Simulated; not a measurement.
**Mg3Si: one candidate structure**

Where does Mg3Si go from the start given, structure listed in a database for this formula (Pmm2, No. 25)?

Computed with an electronic-structure code (DFT PBE, scalar-relativistic, plane waves, PAW, unless a step's input says otherwise).

## Step 1: Starting point

The structure is orthorhombic, space group Pmm2 (No. 25). The conventional cell has a = 3.127 Å, b = 4.935 Å, c = 5.196 Å, α = 90.00°, β = 90.00°, γ = 90.00°. Mg (site symmetry mm2) has 4 Si at 3.02 to 3.05 Å and 8 Mg at 3.04 to 3.13 Å as nearest neighbours. Mg (site symmetry mm2) is surrounded by 8 Mg at 2.97 to 3.13 Å and 4 Si at 3.04 Å. Mg (site symmetry mm2) has 10 Mg at 2.97 to 3.13 Å and 2 Si at 2.98 Å as nearest neighbours. Around Si (site symmetry mm2) lie 10 Mg at 2.98 to 3.05 Å.

As a file:

```cif
data_structure
_symmetry_space_group_name_H-M 'Pmm2'
_symmetry_Int_Tables_number 25
_cell_length_a 3.1273
_cell_length_b 4.9352
_cell_length_c 5.1963
_cell_angle_alpha 90.000
_cell_angle_beta 90.000
_cell_angle_gamma 90.000
_cell_volume 80.20
loop_
_atom_site_label
_atom_site_type_symbol
_atom_site_symmetry_multiplicity
_atom_site_Wyckoff_symbol
_atom_site_fract_x
_atom_site_fract_y
_atom_site_fract_z
_atom_site_occupancy
Mg1 Mg 1 a 0.00000 0.00000 0.66778 1
Mg2 Mg 1 b 0.00000 0.50000 0.32648 1
Mg3 Mg 1 d 0.50000 0.50000 0.84138 1
Si1 Si 1 c 0.50000 0.00000 0.16437 1
```

## Step 2: Probe: one point at the start

Input file input.yaml:

```yaml
crystal:
  lattice:
    - [3.127251, 0.0, 0.0]
    - [0.0, 4.935192, 0.0]
    - [0.0, 0.0, 5.196337]
  atoms:
    - { symbol: Mg, position: [0.0, 0.0, 0.667775] }
    - { symbol: Mg, position: [0.0, 0.5, 0.326476] }
    - { symbol: Mg, position: [0.5, 0.5, 0.841382] }
    - { symbol: Si, position: [0.5, 0.0, 0.164367] }
basis:
  ecutwfc: 420
kpoints:
  mp_grid: { grid: [6, 4, 4] }
hamiltonian:
  xc: pbe
scf:
  occupations: { method: gaussian, width: 0.1 }
  lower_state_search: "off"
output:
  forces: true
  stress: true
  eigenvalues: true
```

Launch:

```
$ dft run input.yaml --threads 1 --pin off --max-ram 2560MiB --backend cpu --events-out ev --progress --plain --runs-dir out
```

Log (excerpt; [...] marks lines left out):

```text
[...]
SCF converged after 6 iterations
Free energy (F): -6406.905967 eV
[...]
E sigma→0 (E₀):  -6406.902830 eV
Entropy (-TS):   -0.006273 eV (-1.568 meV/atom)
Fermi energy:    6.996907 eV
[...]
--- Forces (eV/Å), atoms counted from 1 ---
  atom   1  Mg     0.00000000     0.00000000     0.01828219
  atom   2  Mg     0.00000000     0.00000000     0.03069021
  atom   3  Mg     0.00000000     0.00000000    -0.06038947
  atom   4  Si     0.00000000     0.00000000     0.01142278
[...]
--- Stress (GPa, compression-positive) ---
       -3.083554       0.000000       0.000000
        0.000000       0.101384       0.000000
        0.000000       0.000000       2.458084
  P = ⅓ Tr σ = -0.1747 GPa (-1.747 kbar)
--- Band table (eV; the first three rows and the last of 36) ---
  k-point 0: bands = ["-69.2309", "-69.2050", "-69.0138", "-35.9948", "-35.9795", "-35.9776", "-35.9597", "-35.9564", "-35.9529", "-35.7693", "-35.7684", "-35.7516", "-2.6812", "2.8108", "3.4440", "3.7498", "5.1140", "8.7697", "9.5087", "9.8371", "10.2086"]
[...]
```

Wall time 4.2 s (1 thread of Arm Neoverse V1, shared host); peak memory 0.34 GiB.

The probe gives pressure -0.2 GPa, largest force 0.06 eV/Å, gap on this mesh none (metal). By this gap the next run takes a mesh of 14×10×10.

## Step 3: The relaxation

Edit input.yaml of step 2 so:

```diff
@@ -13,3 +13,3 @@
 kpoints:
-  mp_grid: { grid: [6, 4, 4] }
+  mp_grid: { grid: [14, 10, 10] }
 hamiltonian:
@@ -18,3 +18,2 @@
   occupations: { method: gaussian, width: 0.1 }
-  lower_state_search: "off"
 output:
@@ -23 +22,6 @@
   eigenvalues: true
+relax:
+  adjacent_minimum: "off"
+  f_tol: 0.01
+  max_steps: 80
+  cell: { stress_tol: 0.05 }
```

Launch:

```
$ dft run input.yaml --threads 1 --pin off --max-ram 2560MiB --backend cpu --events-out ev --progress --plain --runs-dir out
```

Log:

```text
Warning: RAYON_NUM_THREADS=1 ignored (pool sized by the plan → 1); use --threads N
Engine: dft, aarch64-unknown-linux-gnu
Pseudopotentials: kind: paw
Pseudopotential: Mg, paw, valence charge 10, recommended cutoff 420 eV (normal), Mg.paw
Pseudopotential: Si, paw, valence charge 4, recommended cutoff 420 eV (normal), Si.paw
Functional definition: PBE
  parameter kappa = 0.804
  parameter beta = 0.06672455060314922
  exchange = pbe_x(kappa = kappa, mu = beta*pi^2/3)
  correlation = pbe_c(beta = beta)
Crystal: 4 atoms, lattice volume = 80.198 Å³
Basis set: ecut = 420 eV, 1571 PW (Γ), exchange–correlation on 48×72×72 points (8 copies of the dense FFT grid, shifted against one another)
Bands: 21, of which v1, the nominal top of the filled ones, is band 17 counted from 1 (16 counted from 0)
Symmetry: 4 space group operations
Space group: Pmm2 (ITA 25), of the structure as read, at distance tolerance 4.3e-5 Å
k-points: 288 of 1400 (time reversal used)
Non-local potential: Mg, projectors of the file, l = 0: 3, l = 1: 2, l = 2: 1
Non-local potential: Si, projectors of the file, l = 0: 2, l = 1: 2, l = 2: 2
PAW form: soft (Blöchl's): semilocal exchange-correlation on the pseudo side does not see the compensation charge
PAW one-centre angular grid: Mg, 110 points (default); XC on 64 Gauss nodes
PAW one-centre angular grid: Si, 110 points (default); XC on 64 Gauss nodes
Initial density: superposition of atomic densities (neutral atoms: chi_scale 0, normalization atom), corrected by the library's trained network
Initial wavefunctions: pseudopotential atomic-orbital guess
Functional: x = pbe(κ = 0.804, μ = 0.2195149727645171), c = pbe(β = 0.06672455060314922)
SCF iter   1: F=—  HF=-6406.877856 eV  |F-HF|=—  |Δ(HF+E_count)|=         —  Δρ=1.22e-3  dr2=3.01e-3  ethr=1.77e-3  ⟨swp⟩=5.3  Hψ=27492  notcnv=0
preconditioner: auto → Kerker (q_TF=auto, 2.365 Å⁻¹)  [metal: Δε(μ)=0.001 eV  Ē_g=6.007 eV  σ=0.100 eV  W_gap=0.01  n_scr=14 (ndim 8)  ℏωp=13.1 eV  f_vac=0.000  D(μ)=1.43/eV (n_scr^D=8)]
SCF iter   2: F=—  HF=-6406.876915 eV  |F-HF|=—  |Δ(HF+E_count)|=   9.41e-4  Δρ=7.25e-4  dr2=1.05e-3  ethr=8.87e-6  ⟨swp⟩=1.5  Hψ=8583  notcnv=0  defer=1
SCF iter   3: F=—  HF=-6406.876781 eV  |F-HF|=—  |Δ(HF+E_count)|=   1.33e-4  Δρ=1.79e-4  dr2=6.54e-5  ethr=3.08e-6  ⟨swp⟩=2.0  Hψ=7005  notcnv=0  defer=1
SCF iter   4: F=—  HF=-6406.876728 eV  |F-HF|=—  |Δ(HF+E_count)|=   5.33e-5  Δρ=4.63e-5  dr2=3.20e-6  ethr=1.92e-7  ⟨swp⟩=2.3  Hψ=8291  notcnv=0  defer=1
SCF iter   5: F=—  HF=-6406.876728 eV  |F-HF|=—  |Δ(HF+E_count)|=   4.62e-7  Δρ=1.95e-5  dr2=5.74e-7  ethr=9.40e-9  ⟨swp⟩=2.0  Hψ=7155  notcnv=0  defer=1
SCF iter   6: F=-6406.876728 eV  HF=-6406.876728 eV  |F-HF|=7.70e-9  |Δ(HF+E_count)|=   8.04e-8  Δρ=3.55e-6  dr2=1.41e-8  ethr=2.94e-10  ⟨swp⟩=3.5  Hψ=23793  notcnv=0
SCF 1 converged in 6 iterations: F = -6406.876728 eV  dr2 = 1.41e-8
relax step   1: F+E_penalty+E_count = -6406.87672760 eV  Δ(F+E_penalty+E_count) = +0.000e0 eV  max|allowed force component| = 3.008e-2 eV/Å  Δτ_max = 0.0000 Å  P = -0.179 GPa  Ω = 80.198 Å³  (6 SCF iters, dr2 threshold 1.00e-7 eV, accepted)
Crystal: 4 atoms, lattice volume = 79.834 Å³
Basis set: ecut = 420 eV, 1559 PW (Γ), exchange–correlation on 48×72×72 points (8 copies of the dense FFT grid, shifted against one another)
Initial density: handed on by an earlier stage of this run
Initial wavefunctions: those handed on with the density
iter 1 solved again at ethr=1.23e-6 eV; its pass at ethr=3.10e-3 eV (dr2=4.18e-4 eV) is discarded
SCF iter   1: F=—  HF=-6406.879853 eV  |F-HF|=—  |Δ(HF+E_count)|=         —  Δρ=4.60e-4  dr2=4.08e-4  ethr=1.23e-6  ⟨swp⟩=2.3  Hψ=32407  notcnv=0
preconditioner: auto → Kerker (q_TF=auto, 2.366 Å⁻¹)  [metal: Δε(μ)=0.007 eV  Ē_g=6.023 eV  σ=0.100 eV  W_gap=0.04  n_scr=14 (ndim 8)  ℏωp=13.1 eV  f_vac=0.000  D(μ)=1.36/eV (n_scr^D=4)]
SCF iter   2: F=—  HF=-6406.879791 eV  |F-HF|=—  |Δ(HF+E_count)|=   6.24e-5  Δρ=2.99e-4  dr2=1.80e-4  ethr=1.20e-6  ⟨swp⟩=1.0  Hψ=6049  notcnv=0
SCF iter   3: F=—  HF=-6406.879719 eV  |F-HF|=—  |Δ(HF+E_count)|=   7.18e-5  Δρ=3.84e-5  dr2=3.43e-6  ethr=5.28e-7  ⟨swp⟩=2.0  Hψ=7036  notcnv=0
SCF iter   4: F=-6406.879718 eV  HF=-6406.879718 eV  |F-HF|=1.43e-7  |Δ(HF+E_count)|=   1.19e-6  Δρ=1.31e-5  dr2=1.98e-7  ethr=1.18e-9  ⟨swp⟩=6.8  Hψ=28355  notcnv=0
SCF 2 converged in 4 iterations: F = -6406.879718 eV  dr2 = 1.98e-7
relax step   2: F+E_penalty+E_count = -6406.87971777 eV  Δ(F+E_penalty+E_count) = -2.990e-3 eV  max|allowed force component| = 8.212e-3 eV/Å  Δτ_max = 0.0075 Å  P = +0.006 GPa  Ω = 79.834 Å³  energy of the carried Pulay correction = +1.618e-5 eV  (4 SCF iters, dr2 threshold 4.00e-7 eV, accepted)
Crystal: 4 atoms, lattice volume = 79.856 Å³
Basis set: ecut = 420 eV, 1555 PW (Γ), exchange–correlation on 48×72×72 points (8 copies of the dense FFT grid, shifted against one another)
iter 1 solved again at ethr=3.86e-7 eV; its pass at ethr=3.10e-3 eV (dr2=1.31e-4 eV) is discarded
SCF iter   1: F=—  HF=-6406.880498 eV  |F-HF|=—  |Δ(HF+E_count)|=         —  Δρ=3.44e-4  dr2=1.47e-4  ethr=3.86e-7  ⟨swp⟩=3.0  Hψ=32704  notcnv=0
preconditioner: auto → Kerker (q_TF=auto, 2.366 Å⁻¹)  [metal: Δε(μ)=0.010 eV  Ē_g=6.026 eV  σ=0.100 eV  W_gap=0.05  n_scr=14 (ndim 8)  ℏωp=13.1 eV  f_vac=0.000  D(μ)=1.34/eV (n_scr^D=4)]
SCF iter   2: F=—  HF=-6406.880453 eV  |F-HF|=—  |Δ(HF+E_count)|=   4.48e-5  Δρ=2.24e-4  dr2=6.58e-5  ethr=3.86e-7  ⟨swp⟩=1.0  Hψ=6048  notcnv=0
SCF iter   3: F=—  HF=-6406.880436 eV  |F-HF|=—  |Δ(HF+E_count)|=   1.68e-5  Δρ=2.79e-5  dr2=1.37e-6  ethr=1.94e-7  ⟨swp⟩=2.0  Hψ=7015  notcnv=0
SCF iter   4: F=-6406.880436 eV  HF=-6406.880436 eV  |F-HF|=5.20e-8  |Δ(HF+E_count)|=   4.11e-7  Δρ=9.17e-6  dr2=7.99e-8  ethr=4.88e-10  ⟨swp⟩=6.0  Hψ=27518  notcnv=0
SCF 3 converged in 4 iterations: F = -6406.880436 eV  dr2 = 7.99e-8
relax step   3: F+E_penalty+E_count = -6406.88043564 eV  Δ(F+E_penalty+E_count) = -7.179e-4 eV  max|allowed force component| = 1.601e-2 eV/Å  Δτ_max = 0.0068 Å  P = +0.005 GPa  Ω = 79.856 Å³  energy of the carried Pulay correction = +1.522e-5 eV  (4 SCF iters, dr2 threshold 1.66e-7 eV, accepted)
[... from here on, the SCF cycles and remarks between the steps are left out ...]
relax step   4: F+E_penalty+E_count = -6406.88049018 eV  Δ(F+E_penalty+E_count) = -5.453e-5 eV  max|allowed force component| = 1.402e-2 eV/Å  Δτ_max = 0.0036 Å  P = +0.002 GPa  Ω = 79.867 Å³  energy of the carried Pulay correction = +1.475e-5 eV  (5 SCF iters, dr2 threshold 2.21e-8 eV, accepted)
relax step   5: F+E_penalty+E_count = -6406.88056344 eV  Δ(F+E_penalty+E_count) = -7.326e-5 eV  max|allowed force component| = 9.053e-3 eV/Å  Δτ_max = 0.0024 Å  P = +0.012 GPa  Ω = 79.863 Å³  energy of the carried Pulay correction = +1.491e-5 eV  (5 SCF iters, dr2 threshold 1.23e-8 eV, accepted)
relax step   6: F+E_penalty+E_count = -6406.88071744 eV  Δ(F+E_penalty+E_count) = -1.540e-4 eV  max|allowed force component| = 7.160e-3 eV/Å  Δτ_max = 0.0036 Å  P = +0.013 GPa  Ω = 79.897 Å³  energy of the carried Pulay correction = +1.339e-5 eV  (5 SCF iters, dr2 threshold 1.18e-8 eV, accepted)
relax step   7: F+E_penalty+E_count = -6406.88118312 eV  Δ(F+E_penalty+E_count) = -4.657e-4 eV  max|allowed force component| = 5.210e-2 eV/Å  Δτ_max = 0.0240 Å  P = +0.025 GPa  Ω = 80.119 Å³  energy of the carried Pulay correction = +3.497e-6 eV  (6 SCF iters, dr2 threshold 1.45e-8 eV, accepted)
relax step   8: F+E_penalty+E_count = -6406.88152176 eV  Δ(F+E_penalty+E_count) = -3.386e-4 eV  max|allowed force component| = 2.424e-2 eV/Å  Δτ_max = 0.0052 Å  P = +0.001 GPa  Ω = 80.095 Å³  energy of the carried Pulay correction = +4.574e-6 eV  (5 SCF iters, dr2 threshold 1.70e-7 eV, accepted)
relax step   9: F+E_penalty+E_count = -6406.88169263 eV  Δ(F+E_penalty+E_count) = -1.709e-4 eV  max|allowed force component| = 1.401e-3 eV/Å  Δτ_max = 0.0066 Å  P = -0.001 GPa  Ω = 80.111 Å³  energy of the carried Pulay correction = +3.871e-6 eV  (5 SCF iters, dr2 threshold 3.67e-8 eV, accepted)
relax step  10: F+E_penalty+E_count = -6406.88174909 eV  Δ(F+E_penalty+E_count) = -5.646e-5 eV  max|allowed force component| = 7.600e-3 eV/Å  Δτ_max = 0.0052 Å  P = +0.003 GPa  Ω = 80.127 Å³  energy of the carried Pulay correction = +3.146e-6 eV  (7 SCF iters, accepted)
relax step  11: F+E_penalty+E_count = -6406.88141005 eV  Δ(F+E_penalty+E_count) = +3.390e-4 eV  max|allowed force component| = 1.928e-2 eV/Å  Δτ_max = 0.0186 Å  P = -0.013 GPa  Ω = 80.204 Å³  energy of the carried Pulay correction = -2.751e-7 eV  (8 SCF iters, rejected (line search))
relax step  12: F+E_penalty+E_count = -6406.88179848 eV  Δ(F+E_penalty+E_count) = -4.939e-5 eV  max|allowed force component| = 2.265e-3 eV/Å  Δτ_max = 0.0040 Å  P = +0.001 GPa  Ω = 80.130 Å³  energy of the carried Pulay correction = +3.016e-6 eV  (8 SCF iters, accepted)
relax step  13: F+E_penalty+E_count = -6406.88180902 eV  Δ(F+E_penalty+E_count) = -1.054e-5 eV  max|allowed force component| = 1.925e-3 eV/Å  Δτ_max = 0.0055 Å  P = +0.005 GPa  Ω = 80.134 Å³  energy of the carried Pulay correction = +2.827e-6 eV  (7 SCF iters, accepted)
Initial wavefunctions: pseudopotential atomic-orbital guess (no wavefunctions were taken with the density)
iter 1 solved again at ethr=4.98e-8 eV; its pass at ethr=3.10e-3 eV (dr2=1.69e-5 eV) is discarded
SCF iter   1: F=—  HF=-6406.881875 eV  |F-HF|=—  |Δ(HF+E_count)|=         —  Δρ=4.41e-5  dr2=4.89e-8  ethr=4.98e-8  ⟨swp⟩=3.0  Hψ=42298  notcnv=0
preconditioner: auto → Kerker (q_TF=auto, 2.365 Å⁻¹)  [metal: Δε(μ)=0.004 eV  Ē_g=6.007 eV  σ=0.100 eV  W_gap=0.02  n_scr=18 (ndim 8)  ℏωp=13.1 eV  f_vac=0.000  D(μ)=1.40/eV (n_scr^D=4)]
SCF iter   2: F=—  HF=-6406.881847 eV  |F-HF|=—  |Δ(HF+E_count)|=   2.74e-5  Δρ=2.25e-5  dr2=1.32e-8  ethr=1.44e-10  ⟨swp⟩=2.0  Hψ=11024  notcnv=0
SCF iter   3: F=—  HF=-6406.881849 eV  |F-HF|=—  |Δ(HF+E_count)|=   1.45e-6  Δρ=1.28e-6  dr2=2.10e-10  ethr=3.87e-11  ⟨swp⟩=2.9  Hψ=10994  notcnv=0
SCF iter   4: F=-6406.881849 eV  HF=-6406.881849 eV  |F-HF|=7.82e-11  |Δ(HF+E_count)|=   2.97e-9  Δρ=2.97e-7  dr2=3.78e-11  ethr=1.00e-12  ⟨swp⟩=4.8  Hψ=23766  notcnv=0
SCF 14 converged in 4 iterations: F = -6406.881849 eV  dr2 = 3.78e-11
relax step  14: F+E_penalty+E_count = -6406.88184859 eV  Δ(F+E_penalty+E_count) = -3.956e-5 eV  max|allowed force component| = 1.925e-3 eV/Å  Δτ_max = 0.0000 Å  P = +0.007 GPa  Ω = 80.134 Å³  stress off target by 1.15e-2 GPa  SCF on the basis re-selected at this cell (its energy is not comparable with the rows above)  (4 SCF iters)
basis re-selected at this cell: Δ(F+E_penalty+E_count) = -3.956e-5 eV, ΔP = +0.002 GPa vs the last step (what re-selecting the basis moved, of the pressure what is left beyond the Pulay correction that the steps carried, after the strain that the cell walked since its last selection, with what the two solves' SCF thresholds leave and, on support functions, any second-order correction that the steps lacked; it is no measure of the basis error at this ecutwfc). This SCF's stress stands 1.15e-2 GPa from its target on what of the cell is left free (relax.cell.stress_tol is 5.00e-2 GPa) and its largest allowed force component is 1.93e-3 eV/Å (relax.f_tol is 1.00e-2 eV/Å): within both
SCF converged after 4 iterations
Free energy (F): -6406.881849 eV
Harris-Foulkes:  -6406.881849 eV  (|F-HF|=7.82e-11)
Internal energy: -6406.874849 eV  (E = F + TS)
E sigma→0 (E₀):  -6406.878349 eV
Entropy (-TS):   -0.007000 eV (-1.750 meV/atom)
Fermi energy:    6.888349 eV
--- Per-component energies (eV) ---
  E_band       = -1031.266818
  E_kinetic    = 264.112756
  E_local      = -4930.926373  (includes V_loc(G=0)·N_el)
  E_nonlocal   = 312.561113
  E_hartree    = 1783.159856
  E_xc         = -140.954935
  E_vxc        = -157.373639  (∫ρ·V_xc dr)
  E_paw        = -1389.376228  (= ΣΔE_a)
  E_vpaw       = -85.960503  (= ΣTr[D̂ρ^β])
  E_aug_tail   = 0.000001  (compensation charges beyond the density's cutoff)
  E_ewald      = -2305.451038
  E_smearing   = -0.007000  (= −TS)
  E_closure    = -0.000000  (closes the sum)
  Σ components = -6406.881849   (vs F -6406.881849, Δ=0.00e0)
--- Forces (eV/Å), atoms counted from 1 ---
  atom   1  Mg     0.00000000     0.00000000    -0.00192541
  atom   2  Mg     0.00000000     0.00000000     0.00035160
  atom   3  Mg     0.00000000     0.00000000    -0.00006766
  atom   4  Si     0.00000000     0.00000000     0.00164125
  max |Σ_I F_I| component: 2.29e-7 eV/Å
--- Stress (GPa, compression-positive) ---
        0.009593       0.000000       0.000000
        0.000000      -0.000652       0.000000
        0.000000       0.000000       0.011535
  P = ⅓ Tr σ = 0.0068 GPa (0.068 kbar)
--- Band table (eV; the first three rows and the last of 288) ---
  k-point 0: bands = ["-69.2602", "-69.2529", "-69.0974", "-36.0250", "-36.0214", "-36.0126", "-36.0025", "-36.0009", "-35.9977", "-35.8531", "-35.8513", "-35.8382", "-2.5875", "3.0127", "3.5615", "3.9851", "5.4092", "9.0738", "9.9194", "9.9560", "10.1413"]
  k-point 1: bands = ["-69.2602", "-69.2529", "-69.0974", "-36.0249", "-36.0212", "-36.0126", "-36.0026", "-36.0009", "-35.9977", "-35.8533", "-35.8513", "-35.8383", "-2.5494", "2.4193", "4.0231", "4.0843", "5.6169", "8.5392", "9.3378", "9.9750", "10.7864"]
  k-point 2: bands = ["-69.2602", "-69.2529", "-69.0974", "-36.0248", "-36.0206", "-36.0125", "-36.0027", "-36.0009", "-35.9977", "-35.8539", "-35.8513", "-35.8383", "-2.4415", "1.6730", "4.1324", "4.6005", "6.2147", "7.7921", "8.6667", "10.0269", "11.8680"]
  k-point 287: bands = ["-69.2593", "-69.2523", "-69.0967", "-36.0274", "-36.0272", "-36.0162", "-36.0112", "-36.0083", "-35.9927", "-35.8531", "-35.8510", "-35.8505", "0.7014", "3.3837", "4.1022", "4.3626", "5.3474", "6.0420", "6.0717", "6.0893", "12.2437"]
--- Relaxed structure (13 steps of the walk, 12 accepted, 1 SCFs on fresh bases) ---
  F+E_penalty+E_count = -6406.88184859 eV   max|allowed force component| = 1.925e-3 eV/Å   (the final SCF, on the basis selected at the relaxed cell)
  cell:  # Å, volume = 80.1344 Å³
    - [3.2421827865235984, 0.0, 0.0]
    - [0.0, 4.800850600738966, 0.0]
    - [0.0, 0.0, 5.148295193155634]
  atoms:
    - { symbol: Mg, position: [0.0, 0.0, 0.6762323732903014] }
    - { symbol: Mg, position: [0.0, 0.5, 0.31875136065500703] }
    - { symbol: Mg, position: [0.5, 0.5, 0.8362039404947675] }
    - { symbol: Si, position: [0.5, 0.0, 0.16881232555992368] }
```

Wall time 10 min (1 thread of Arm Neoverse V1, shared host); peak memory 0.71 GiB.

Step by step:

```
step  energy from step 1 (eV/cell)  largest force component (eV/Å)  pressure (GPa)  volume (Å³)
   1                        0.0000                          0.0301           -0.18        80.20
   2                       -0.0030                          0.0082            0.01        79.83
   3                       -0.0037                          0.0160            0.01        79.86
   4                       -0.0038                          0.0140            0.00        79.87
   5                       -0.0038                          0.0091            0.01        79.86
   6                       -0.0040                          0.0072            0.01        79.90
   7                       -0.0045                          0.0521            0.02        80.12
   8                       -0.0048                          0.0242            0.00        80.10
   9                       -0.0050                          0.0014            0.00        80.11
  10                       -0.0050                          0.0076            0.00        80.13
  11                       -0.0047                          0.0193           -0.01        80.20
  12                       -0.0051                          0.0023            0.00        80.13
  13                       -0.0051                          0.0019            0.01        80.13
  14                       -0.0051                          0.0019            0.01        80.13
```

Step 1 is the start. Step 14 repeats the geometry before it on a plane-wave basis chosen anew for that cell, so its energy need not be comparable with the rows above. Step 11 was tried and not accepted.

|  | before | after | change |
| --- | --- | --- | --- |
| a (Å) | 3.127 | 3.242 | +3.7 % |
| b (Å) | 4.935 | 4.801 | -2.7 % |
| c (Å) | 5.196 | 5.148 | -0.9 % |
| volume (Å³/atom) | 20.05 | 20.03 | -0.1 % |
| shortest distance (Å) | 2.966 | 2.949 | -0.6 % |
| space group (0.01 Å) | Pmm2 | Pmm2 | same |

Forces and stress were held to the start's 4 operations: a distortion of lower symmetry was not tested.

(Part 1 of 2 ends here.)
